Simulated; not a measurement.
# CuGeF3: one candidate of a structure search, part 2 of 2

Where does this trial cell of CuGeF3 go when cell and atoms are let free?

DFT PBE, scalar-relativistic, plane waves, PAW. The steps go on from the part before.

### Step 4. Full relaxation

The end of the coarse run is made exact in the group found at a tolerance of 0.06 Å and reduced to its primitive cell. The moments had died out, so spin is switched off.

input.yaml reads:

```yaml
crystal:
  lattice:
    - [4.0782506509, 0.0, 0.0]
    - [0.0, 4.0782506509, 0.0]
    - [0.0, 0.0, 4.0782506509]
  atoms:
    - { symbol: Cu, position: [0.0, 0.0, 0.0] }
    - { symbol: Ge, position: [0.5, 0.5, 0.5] }
    - { symbol: F, position: [0.5, 0.0, 0.0] }
    - { symbol: F, position: [0.0, 0.5, 0.0] }
    - { symbol: F, position: [0.0, 0.0, 0.5] }
basis:
  ecutwfc: 420
kpoints:
  mp_grid: { grid: [10, 10, 10] }
hamiltonian:
  xc: pbe
scf:
  occupations: { method: gaussian, width: 0.1 }
output:
  forces: true
  stress: true
  eigenvalues: true
  write_density: true
  write_potential: true
  elf: true
  volumetric_format: npy
relax:
  adjacent_minimum: "off"
  f_tol: 0.01
  max_steps: 80
  cell: { stress_tol: 0.05 }
```

Started as:

```sh
> dft run input.yaml --threads 1 --pin off --max-ram 2048MiB --backend cpu --events-out ev --progress --plain --runs-dir out
```

What it wrote:

```text
Warning: RAYON_NUM_THREADS=1 ignored (pool sized by the plan → 1); use --threads N
Engine: dft, aarch64-unknown-linux-gnu
Pseudopotentials: kind: paw
Pseudopotential: Cu, paw, valence charge 19, recommended cutoff 420 eV (normal), Cu.paw
Pseudopotential: Ge, paw, valence charge 14, recommended cutoff 420 eV (normal), Ge.paw
Pseudopotential: F, paw, valence charge 7, recommended cutoff 420 eV (normal), F.paw
Functional definition: PBE
  parameter kappa = 0.804
  parameter beta = 0.06672455060314922
  exchange = pbe_x(kappa = kappa, mu = beta*pi^2/3)
  correlation = pbe_c(beta = beta)
Crystal: 5 atoms, lattice volume = 67.830 Å³
Basis set: ecut = 420 eV, 1357 PW (Γ), exchange–correlation on 60×60×60 points (8 copies of the dense FFT grid, shifted against one another)
Bands: 33, of which v1, the nominal top of the filled ones, is band 27 counted from 1 (26 counted from 0)
Symmetry: 48 space group operations
Space group: Pm-3m (ITA 221), of the structure as read, at distance tolerance 4.1e-5 Å
k-points: 56 of 1000
Non-local potential: Cu, projectors of the file, l = 0: 3, l = 1: 2, l = 2: 3, l = 3: 1
Non-local potential: Ge, projectors of the file, l = 0: 2, l = 1: 2, l = 2: 3, l = 3: 1
Non-local potential: F, projectors of the file, l = 0: 2, l = 1: 2, l = 2: 1
PAW form: soft (Blöchl's): semilocal exchange-correlation on the pseudo side does not see the compensation charge
PAW one-centre angular grid: Cu, 590 points (default); XC on 64 Gauss nodes
PAW one-centre angular grid: Ge, 590 points (default); XC on 64 Gauss nodes
PAW one-centre angular grid: F, 110 points (default); XC on 64 Gauss nodes
Initial density: superposition of atomic densities (neutral atoms: chi_scale 0, normalization atom), corrected by the library's trained network
Initial wavefunctions: pseudopotential atomic-orbital guess
Functional: x = pbe(κ = 0.804, μ = 0.2195149727645171), c = pbe(β = 0.06672455060314922)
SCF iter   1: F=—  HF=-13342.729904 eV  |F-HF|=—  |Δ(HF+E_count)|=         —  Δρ=3.07e-2  dr2=6.08e-1  ethr=1.77e-3  ⟨swp⟩=5.3  Hψ=6546  notcnv=0
preconditioner: auto → LDOS  [metal: Δε(μ)=0.006 eV  Ē_g=16.344 eV  σ=0.100 eV  W_gap=0.03  n_scr=18 (ndim 8)  ℏωp=30.6 eV  f_vac=0.011  D(μ)=3.41/eV (n_scr^D=26)  β→1.0]
SCF iter   2: F=—  HF=-13342.693666 eV  |F-HF|=—  |Δ(HF+E_count)|=   3.62e-2  Δρ=8.07e-3  dr2=2.19e-2  ethr=1.13e-3  ⟨swp⟩=2.0  Hψ=2474  notcnv=0  defer=74
SCF iter   3: F=—  HF=-13342.703732 eV  |F-HF|=—  |Δ(HF+E_count)|=   1.01e-2  Δρ=1.55e-2  dr2=1.33e-1  ethr=4.06e-5  ⟨swp⟩=2.5  Hψ=3489  notcnv=0  defer=74
SCF iter   4: F=—  HF=-13342.697501 eV  |F-HF|=—  |Δ(HF+E_count)|=   6.23e-3  Δρ=6.43e-3  dr2=2.79e-2  ethr=4.06e-5  ⟨swp⟩=2.0  Hψ=2086  notcnv=0  defer=74
SCF iter   5: F=—  HF=-13342.696468 eV  |F-HF|=—  |Δ(HF+E_count)|=   1.03e-3  Δρ=2.66e-3  dr2=4.01e-3  ethr=4.06e-5  ⟨swp⟩=1.1  Hψ=2165  notcnv=0  defer=48
SCF iter   6: F=—  HF=-13342.696136 eV  |F-HF|=—  |Δ(HF+E_count)|=   3.33e-4  Δρ=9.89e-4  dr2=4.99e-4  ethr=7.43e-6  ⟨swp⟩=1.0  Hψ=1917  notcnv=0  defer=45
SCF iter   7: F=—  HF=-13342.696121 eV  |F-HF|=—  |Δ(HF+E_count)|=   1.49e-5  Δρ=2.26e-4  dr2=4.17e-5  ethr=9.24e-7  ⟨swp⟩=2.2  Hψ=2377  notcnv=0  defer=45
SCF iter   8: F=—  HF=-13342.696543 eV  |F-HF|=—  |Δ(HF+E_count)|=   4.23e-4  Δρ=6.27e-5  dr2=3.79e-6  ethr=7.72e-8  ⟨swp⟩=2.0  Hψ=2946  notcnv=0  defer=45
SCF iter   9: F=—  HF=-13342.696543 eV  |F-HF|=—  |Δ(HF+E_count)|=   1.06e-8  Δρ=2.76e-5  dr2=4.54e-7  ethr=7.02e-9  ⟨swp⟩=2.0  Hψ=2582  notcnv=0  defer=45
SCF iter  10: F=-13342.696543 eV  HF=-13342.696543 eV  |F-HF|=1.59e-9  |Δ(HF+E_count)|=   6.71e-9  Δρ=3.54e-6  dr2=7.11e-9  ethr=1.85e-10  ⟨swp⟩=10.8  Hψ=10908  notcnv=0
SCF 1 converged in 10 iterations: F = -13342.696543 eV  dr2 = 7.11e-9
relax step   1: F+E_penalty+E_count = -13342.69654348 eV  Δ(F+E_penalty+E_count) = +0.000e0 eV  max|allowed force component| = 9.782e-30 eV/Å  Δτ_max = 0.0000 Å  P = +0.426 GPa  Ω = 67.830 Å³  (10 SCF iters, dr2 threshold 1.00e-7 eV, accepted)
Crystal: 5 atoms, lattice volume = 68.042 Å³
Initial density: handed on by an earlier stage of this run
Initial wavefunctions: those handed on with the density
iter 1 solved again at ethr=5.68e-7 eV; its pass at ethr=3.10e-3 eV (dr2=3.07e-4 eV) is discarded
SCF iter   1: F=—  HF=-13342.695762 eV  |F-HF|=—  |Δ(HF+E_count)|=         —  Δρ=6.52e-4  dr2=2.79e-4  ethr=5.68e-7  ⟨swp⟩=1.8  Hψ=7535  notcnv=0
preconditioner: auto → LDOS  [metal: Δε(μ)=0.069 eV  Ē_g=16.282 eV  σ=0.100 eV  W_gap=0.38  n_scr=18 (ndim 8)  ℏωp=30.5 eV  f_vac=0.025  D(μ)=4.57/eV (n_scr^D=56)  β→1.0]
SCF iter   2: F=—  HF=-13342.696146 eV  |F-HF|=—  |Δ(HF+E_count)|=   3.84e-4  Δρ=2.84e-4  dr2=4.34e-5  ethr=5.16e-7  ⟨swp⟩=1.2  Hψ=2029  notcnv=0
SCF iter   3: F=—  HF=-13342.696149 eV  |F-HF|=—  |Δ(HF+E_count)|=   3.07e-6  Δρ=2.68e-4  dr2=3.53e-5  ethr=8.04e-8  ⟨swp⟩=2.8  Hψ=2951  notcnv=0
SCF iter   4: F=—  HF=-13342.696146 eV  |F-HF|=—  |Δ(HF+E_count)|=   3.76e-6  Δρ=9.13e-5  dr2=4.47e-6  ethr=6.53e-8  ⟨swp⟩=2.0  Hψ=3129  notcnv=0
SCF iter   5: F=—  HF=-13342.696145 eV  |F-HF|=—  |Δ(HF+E_count)|=   4.12e-7  Δρ=8.43e-5  dr2=4.25e-6  ethr=8.28e-9  ⟨swp⟩=2.0  Hψ=3117  notcnv=0
SCF iter   6: F=—  HF=-13342.696145 eV  |F-HF|=—  |Δ(HF+E_count)|=   1.63e-7  Δρ=9.96e-5  dr2=5.93e-6  ethr=7.87e-9  ⟨swp⟩=1.0  Hψ=1848  notcnv=0
SCF iter   7: F=—  HF=-13342.696145 eV  |F-HF|=—  |Δ(HF+E_count)|=   2.44e-7  Δρ=6.14e-5  dr2=2.24e-6  ethr=7.87e-9  ⟨swp⟩=1.0  Hψ=1848  notcnv=0
SCF iter   8: F=-13342.696145 eV  HF=-13342.696145 eV  |F-HF|=5.61e-8  |Δ(HF+E_count)|=   1.15e-7  Δρ=1.03e-5  dr2=5.99e-8  ethr=8.39e-10  ⟨swp⟩=6.0  Hψ=10280  notcnv=0
SCF 2 converged in 8 iterations: F = -13342.696145 eV  dr2 = 5.99e-8
relax step   2: F+E_penalty+E_count = -13342.69614508 eV  Δ(F+E_penalty+E_count) = +3.984e-4 eV  max|allowed force component| = 7.271e-30 eV/Å  Δτ_max = 0.0000 Å  P = +0.153 GPa  Ω = 68.042 Å³  energy of the carried Pulay correction = -7.809e-4 eV  (8 SCF iters, dr2 threshold 4.53e-7 eV, accepted)
Crystal: 5 atoms, lattice volume = 68.161 Å³
iter 1 solved again at ethr=1.99e-7 eV; its pass at ethr=3.10e-3 eV (dr2=1.07e-4 eV) is discarded
SCF iter   1: F=—  HF=-13342.695348 eV  |F-HF|=—  |Δ(HF+E_count)|=         —  Δρ=3.91e-4  dr2=9.80e-5  ethr=1.99e-7  ⟨swp⟩=1.2  Hψ=6720  notcnv=0
preconditioner: auto → LDOS  [metal: Δε(μ)=0.068 eV  Ē_g=16.272 eV  σ=0.100 eV  W_gap=0.37  n_scr=18 (ndim 8)  ℏωp=30.5 eV  f_vac=0.025  D(μ)=4.57/eV (n_scr^D=56)  β→1.0]
SCF iter   2: F=—  HF=-13342.695764 eV  |F-HF|=—  |Δ(HF+E_count)|=   4.16e-4  Δρ=1.74e-4  dr2=1.55e-5  ethr=1.81e-7  ⟨swp⟩=1.9  Hψ=1989  notcnv=0
SCF iter   3: F=—  HF=-13342.695764 eV  |F-HF|=—  |Δ(HF+E_count)|=   3.04e-7  Δρ=1.62e-4  dr2=1.29e-5  ethr=2.87e-8  ⟨swp⟩=2.2  Hψ=3039  notcnv=0
SCF iter   4: F=—  HF=-13342.695763 eV  |F-HF|=—  |Δ(HF+E_count)|=   1.33e-6  Δρ=6.70e-5  dr2=2.73e-6  ethr=2.39e-8  ⟨swp⟩=2.0  Hψ=3130  notcnv=0
SCF iter   5: F=—  HF=-13342.695763 eV  |F-HF|=—  |Δ(HF+E_count)|=   1.70e-7  Δρ=3.42e-5  dr2=7.05e-7  ethr=5.06e-9  ⟨swp⟩=1.5  Hψ=1895  notcnv=0
SCF iter   6: F=—  HF=-13342.695763 eV  |F-HF|=—  |Δ(HF+E_count)|=   3.12e-8  Δρ=4.50e-5  dr2=1.23e-6  ethr=1.31e-9  ⟨swp⟩=1.5  Hψ=1903  notcnv=0
SCF iter   7: F=—  HF=-13342.695763 eV  |F-HF|=—  |Δ(HF+E_count)|=   3.22e-8  Δρ=3.44e-5  dr2=7.06e-7  ethr=1.31e-9  ⟨swp⟩=1.0  Hψ=1848  notcnv=0
SCF iter   8: F=-13342.695763 eV  HF=-13342.695763 eV  |F-HF|=1.78e-8  |Δ(HF+E_count)|=   3.67e-8  Δρ=5.60e-6  dr2=1.93e-8  ethr=1.09e-10  ⟨swp⟩=6.0  Hψ=10218  notcnv=0
SCF 3 converged in 8 iterations: F = -13342.695763 eV  dr2 = 1.93e-8
relax step   3: F+E_penalty+E_count = -13342.69576269 eV  Δ(F+E_penalty+E_count) = +3.824e-4 eV  max|allowed force component| = 8.954e-30 eV/Å  Δτ_max = 0.0000 Å  P = +0.002 GPa  Ω = 68.161 Å³  energy of the carried Pulay correction = -1.222e-3 eV  (8 SCF iters, dr2 threshold 5.88e-8 eV, accepted)
Initial wavefunctions: pseudopotential atomic-orbital guess (no wavefunctions were taken with the density)
iter 1 solved again at ethr=8.12e-8 eV; its pass at ethr=3.10e-3 eV (dr2=4.39e-5 eV) is discarded
SCF iter   1: F=—  HF=-13342.693604 eV  |F-HF|=—  |Δ(HF+E_count)|=         —  Δρ=5.56e-4  dr2=8.91e-6  ethr=8.12e-8  ⟨swp⟩=3.0  Hψ=11430  notcnv=0
preconditioner: auto → LDOS  [metal: Δε(μ)=0.067 eV  Ē_g=16.273 eV  σ=0.100 eV  W_gap=0.36  n_scr=18 (ndim 8)  ℏωp=30.5 eV  f_vac=0.025  D(μ)=4.57/eV (n_scr^D=56)  β→1.0]
SCF iter   2: F=—  HF=-13342.697076 eV  |F-HF|=—  |Δ(HF+E_count)|=   3.47e-3  Δρ=5.30e-5  dr2=1.88e-6  ethr=1.65e-8  ⟨swp⟩=2.0  Hψ=2876  notcnv=0
SCF iter   3: F=—  HF=-13342.697075 eV  |F-HF|=—  |Δ(HF+E_count)|=   1.61e-6  Δρ=1.07e-5  dr2=4.38e-8  ethr=3.48e-9  ⟨swp⟩=2.2  Hψ=2487  notcnv=0
SCF iter   4: F=—  HF=-13342.697075 eV  |F-HF|=—  |Δ(HF+E_count)|=   1.97e-7  Δρ=6.68e-6  dr2=1.94e-8  ethr=8.10e-11  ⟨swp⟩=2.0  Hψ=3372  notcnv=0
SCF iter   5: F=—  HF=-13342.697075 eV  |F-HF|=—  |Δ(HF+E_count)|=   3.56e-9  Δρ=1.71e-5  dr2=1.67e-7  ethr=3.59e-11  ⟨swp⟩=2.0  Hψ=3361  notcnv=0  recentre
SCF iter   6: F=—  HF=-13342.697075 eV  |F-HF|=—  |Δ(HF+E_count)|=   1.05e-8  Δρ=1.32e-5  dr2=9.88e-8  ethr=3.59e-11  ⟨swp⟩=1.0  Hψ=1848  notcnv=0
SCF iter   7: F=—  HF=-13342.697075 eV  |F-HF|=—  |Δ(HF+E_count)|=   2.01e-9  Δρ=1.42e-6  dr2=7.58e-10  ethr=3.59e-11  ⟨swp⟩=2.0  Hψ=2118  notcnv=0
SCF iter   8: F=—  HF=-13342.697075 eV  |F-HF|=—  |Δ(HF+E_count)|=  3.15e-10  Δρ=3.97e-7  dr2=9.49e-11  ethr=1.40e-12  ⟨swp⟩=2.3  Hψ=2712  notcnv=0
SCF iter   9: F=-13342.697075 eV  HF=-13342.697075 eV  |F-HF|=1.82e-12  |Δ(HF+E_count)|=  4.37e-11  Δρ=9.97e-8  dr2=8.94e-12  ethr=1.00e-12  ⟨swp⟩=5.0  Hψ=7371  notcnv=0
SCF 4 converged in 9 iterations: F = -13342.697075 eV  dr2 = 8.94e-12
relax step   4: F+E_penalty+E_count = -13342.69707475 eV  Δ(F+E_penalty+E_count) = -1.312e-3 eV  max|allowed force component| = 4.207e-30 eV/Å  Δτ_max = 0.0000 Å  P = +0.038 GPa  Ω = 68.161 Å³  stress off target by 3.78e-2 GPa  SCF on the basis re-selected at this cell (its energy is not comparable with the rows above)  (9 SCF iters)
basis re-selected at this cell: Δ(F+E_penalty+E_count) = -1.312e-3 eV, ΔP = +0.036 GPa vs the last step (what re-selecting the basis moved, of the pressure what is left beyond the Pulay correction that the steps carried, after the strain that the cell walked since its last selection, with what the two solves' SCF thresholds leave and, on support functions, any second-order correction that the steps lacked; it is no measure of the basis error at this ecutwfc). This SCF's stress stands 3.78e-2 GPa from its target on what of the cell is left free (relax.cell.stress_tol is 5.00e-2 GPa) and its largest allowed force component is 4.21e-30 eV/Å (relax.f_tol is 1.00e-2 eV/Å): within both
SCF converged after 9 iterations
Free energy (F): -13342.697075 eV
Harris-Foulkes:  -13342.697075 eV  (|F-HF|=1.82e-12)
Internal energy: -13342.674242 eV  (E = F + TS)
E sigma→0 (E₀):  -13342.685659 eV
Entropy (-TS):   -0.022832 eV (-4.566 meV/atom)
Fermi energy:    7.887447 eV
--- Per-component energies (eV) ---
  E_band       = -759.920428
  E_kinetic    = 1019.778326
  E_local      = -9430.305823  (includes V_loc(G=0)·N_el)
  E_nonlocal   = 1035.626286
  E_hartree    = 4029.703727
  E_xc         = -398.771393
  E_vxc        = -478.890828  (∫ρ·V_xc dr)
  E_paw        = -4285.628625  (= ΣΔE_a)
  E_vpaw       = -965.542665  (= ΣTr[D̂ρ^β])
  E_aug_tail   = 0.006759  (compensation charges beyond the density's cutoff)
  E_ewald      = -5313.083498
  E_smearing   = -0.022832  (= −TS)
  E_closure    = 0.000000  (closes the sum)
  Σ components = -13342.697075   (vs F -13342.697075, Δ=0.00e0)
--- Forces (eV/Å), atoms counted from 1 ---
  atom   1  Cu     0.00000000     0.00000000    -0.00000000
  atom   2  Ge    -0.00000000    -0.00000000     0.00000000
  atom   3  F     -0.00000000     0.00000000    -0.00000000
  atom   4  F     -0.00000000    -0.00000000     0.00000000
  atom   5  F     -0.00000000     0.00000000     0.00000000
  max |Σ_I F_I| component: 5.26e-30 eV/Å
--- Stress (GPa, compression-positive) ---
        0.037763       0.000000      -0.000000
        0.000000       0.037763       0.000000
       -0.000000       0.000000       0.037763
  P = ⅓ Tr σ = 0.0378 GPa (0.378 kbar)
--- Band table (eV; the first three rows and the last of 56) ---
  k-point 0: bands = ["-103.7001", "-61.1200", "-61.1200", "-61.1200", "-19.1469", "-19.1469", "-19.1411", "-19.1411", "-19.1411", "-16.5218", "-15.8960", "-15.8960", "-0.9846", "0.9599", "0.9599", "0.9599", "2.8936", "2.8936", "2.8936", "2.9519", "2.9519", "2.9519", "6.0538", "6.0538", "6.0538", "6.4646", "6.4646", "9.7449", "9.7449", "9.7449", "11.5401", "14.8346", "14.8346"]
  k-point 1: bands = ["-103.7001", "-61.1200", "-61.1200", "-61.1200", "-19.1468", "-19.1466", "-19.1412", "-19.1412", "-19.1411", "-16.5065", "-15.9060", "-15.8956", "-1.0483", "0.9903", "0.9903", "0.9989", "2.8505", "2.8505", "2.8746", "2.9121", "2.9430", "2.9430", "6.0548", "6.0958", "6.0958", "6.4649", "6.5652", "9.3716", "9.7032", "9.7032", "11.8052", "14.9381", "15.1762"]
  k-point 2: bands = ["-103.7000", "-61.1201", "-61.1200", "-61.1200", "-19.1465", "-19.1458", "-19.1414", "-19.1414", "-19.1411", "-16.4633", "-15.9353", "-15.8946", "-1.1948", "1.0339", "1.0771", "1.0771", "2.6995", "2.6995", "2.8257", "2.9001", "2.9552", "2.9552", "6.0576", "6.2014", "6.2014", "6.4658", "6.7784", "8.6341", "9.5950", "9.5950", "12.3686", "15.2209", "15.9954"]
  k-point 55: bands = ["-103.7000", "-61.1202", "-61.1202", "-61.1202", "-19.1456", "-19.1456", "-19.1456", "-19.1411", "-19.1411", "-16.0269", "-16.0269", "-16.0269", "-0.4178", "-0.3891", "0.8149", "0.8149", "0.8149", "1.5048", "1.5048", "3.4435", "3.4435", "3.4435", "6.6279", "6.6279", "6.6279", "8.1078", "8.1078", "9.1623", "9.1623", "9.1623", "14.6482", "14.6482", "14.6482"]
--- Relaxed structure (3 steps of the walk, 3 accepted, 1 SCFs on fresh bases) ---
  F+E_penalty+E_count = -13342.69707475 eV   max|allowed force component| = 4.207e-30 eV/Å   (the final SCF, on the basis selected at the relaxed cell)
  cell:  # Å, volume = 68.1615 Å³
    - [4.084883675566066, -4.49383653690355e-34, 9.62964972193618e-35]
    - [-1.925929944387236e-34, 4.084883675566066, -2.407412430484045e-35]
    - [3.209883240645393e-35, -2.407412430484045e-35, 4.084883675566066]
  atoms:
    - { symbol: Cu, position: [9.838419445765388e-37, -1.2912925522560134e-37, -1.3527826738347514e-37] }
    - { symbol: Ge, position: [0.5, 0.5, 0.5] }
    - { symbol: F, position: [0.5, -1.5987431605411683e-37, -1.352782673691583e-37] }
    - { symbol: F, position: [1.4757629167738073e-36, 0.5, -1.3527826737631696e-37] }
    - { symbol: F, position: [1.2298024307040305e-36, -1.5987431597738877e-37, 0.5] }
```

Run time: 39 s. Hardware: 1 thread of Arm Neoverse V1, shared host; peak memory 0.42 GiB.

Relaxation path:

| step | E - E(step 1) (eV/cell) | largest force component (eV/Å) | pressure (GPa) | volume (Å³) |
| --- | --- | --- | --- | --- |
| 1 | 0.0000 | 0.0000 | 0.43 | 67.83 |
| 2 | 0.0004 | 0.0000 | 0.15 | 68.04 |
| 3 | 0.0008 | 0.0000 | 0.00 | 68.16 |
| 4 | -0.0005 | 0.0000 | 0.04 | 68.16 |

Step 1 is the start. Step 4 repeats the geometry before it on a plane-wave basis chosen anew for that cell, so its energy need not be comparable with the rows above.

|  | before | after | change |
| --- | --- | --- | --- |
| a (Å) | 4.078 | 4.085 | +0.2 % |
| b (Å) | 4.078 | 4.085 | +0.2 % |
| c (Å) | 4.078 | 4.085 | +0.2 % |
| volume (Å³/atom) | 13.57 | 13.63 | +0.5 % |
| shortest distance (Å) | 2.039 | 2.042 | +0.2 % |
| space group (0.01 Å) | Pm-3m | Pm-3m | same |

The run keeps the 48 symmetry operations of the start, so it could not have lowered the symmetry.

Density in a lattice plane of the grid's cell (edges 4.08 and 4.08 Å, at 1.000 of the third edge), which holds Cu and F.

Values in e/Å³, 12 rows by 12 columns:
```
25.27 10.23  1.53  0.37  0.86  4.06  7.24  4.06  0.86  0.37  1.53 10.23
 2.78  1.53  0.43  0.19  0.33  0.91  1.41  0.91  0.33  0.19  0.43  1.53
 0.50  0.37  0.19  0.10  0.11  0.18  0.23  0.18  0.11  0.10  0.19  0.37
 1.33  0.86  0.33  0.11  0.05  0.05  0.06  0.05  0.05  0.11  0.33  0.86
 7.58  4.06  0.91  0.18  0.05  0.04  0.04  0.04  0.05  0.18  0.91  4.06
13.31  7.24  1.41  0.23  0.06  0.04  0.06  0.04  0.06  0.23  1.41  7.24
 7.58  4.06  0.91  0.18  0.05  0.04  0.04  0.04  0.05  0.18  0.91  4.06
 1.33  0.86  0.33  0.11  0.05  0.05  0.06  0.05  0.05  0.11  0.33  0.86
 0.50  0.37  0.19  0.10  0.11  0.18  0.23  0.18  0.11  0.10  0.19  0.37
 2.78  1.53  0.43  0.19  0.33  0.91  1.41  0.91  0.33  0.19  0.43  1.53
25.27 10.23  1.53  0.37  0.86  4.06  7.24  4.06  0.86  0.37  1.53 10.23
70.56 25.27  2.78  0.50  1.33  7.58 13.31  7.58  1.33  0.50  2.78 25.27
```
Columns run along the first of these edges and rows up along the second, over one cell in 12 and 12 even steps from the bottom left corner. Atoms in the plane (fractional): Cu at (0.00, 1.00), F at (0.50, 1.00), F at (0.00, 0.50).

ELF in the same plane.

Ten even steps from ' ' (0.03) to '@' (0.94):
```
%%##++--......--##%%##******##%%##--......--++##
++==--::..    ::**%%%%%%%%%%%%%%**::    ..::--==
::::......    ..==**%%%%%%%%%%**==..    ......::
......          ::==****##****==::          ....
......            ..--======--..            ....
====--::....          ......          ....::--==
######**==::..                      ..::==**####
##%%%%%%##++::                      ::++##%%%%%%
****%%%%##**--..                  ..--**##%%%%**
==**##%%%%**==..                  ..==**%%%%##**
****%%%%##**--..                  ..--**##%%%%**
##%%%%%%##++::                      ::++##%%%%%%
######**==::..                      ..::==**####
====--::....          ......          ....::--==
......            ..--======--..            ....
......          ::==****##****==::          ....
::::......    ..==**%%%%%%%%%%**==..    ......::
++==--::..    ::**%%%%%%%%%%%%%%**::    ..::--==
%%##++--......--##%%##******##%%##--......--++##
@@@@**--......--##%%##++==++##%%##--......--**@@
```
Columns run along the first of these edges and rows up along the second, over one cell in 24 and 20 even steps from the bottom left corner. Atoms in the plane (fractional): Cu at (0.00, 1.00), F at (0.50, 1.00), F at (0.00, 0.50).

Both are smooth fields of the valence electrons: close to the nuclei they are not physical.

The highest ELF values outside the cores: 0.82 in the shell around F, 0.6 Å from F; 0.47 in the shell around Ge, 0.9 Å from Ge.

### Step 5. Results

The summary covers parts 1 to 2. Changes of volume or cell count from the first structure of part 1.

```
                                                              quantity                                                                      value
                                symmetry at the end (tolerance 0.05 Å)                                                space group Pm-3m (No. 221)
                                                     conventional cell  a = 4.085 Å, b = 4.085 Å, c = 4.085 Å, α = 90.00°, β = 90.00°, γ = 90.00°
                                                                volume                                                              13.63 Å³/atom
energy over the elements (uncorrected; H, N, O, F and Cl as molecules)                                                              -1.15 eV/atom
                                                       gap on the mesh                                                               none (metal)
```

**Reading.** The space group Pm-3m (No. 221) is kept, and the volume per atom grows by 15.2 % from the first guess. A negative formation energy is needed for stability but isn't enough; other structures and compounds were not set against it here. No finished test with a distortion of lower symmetry is shown, so the end may be a saddle point. A spin-polarised run here lost its starting moments, which speaks against magnetism, though one start doesn't rule it out. Other magnetic orders were not searched.
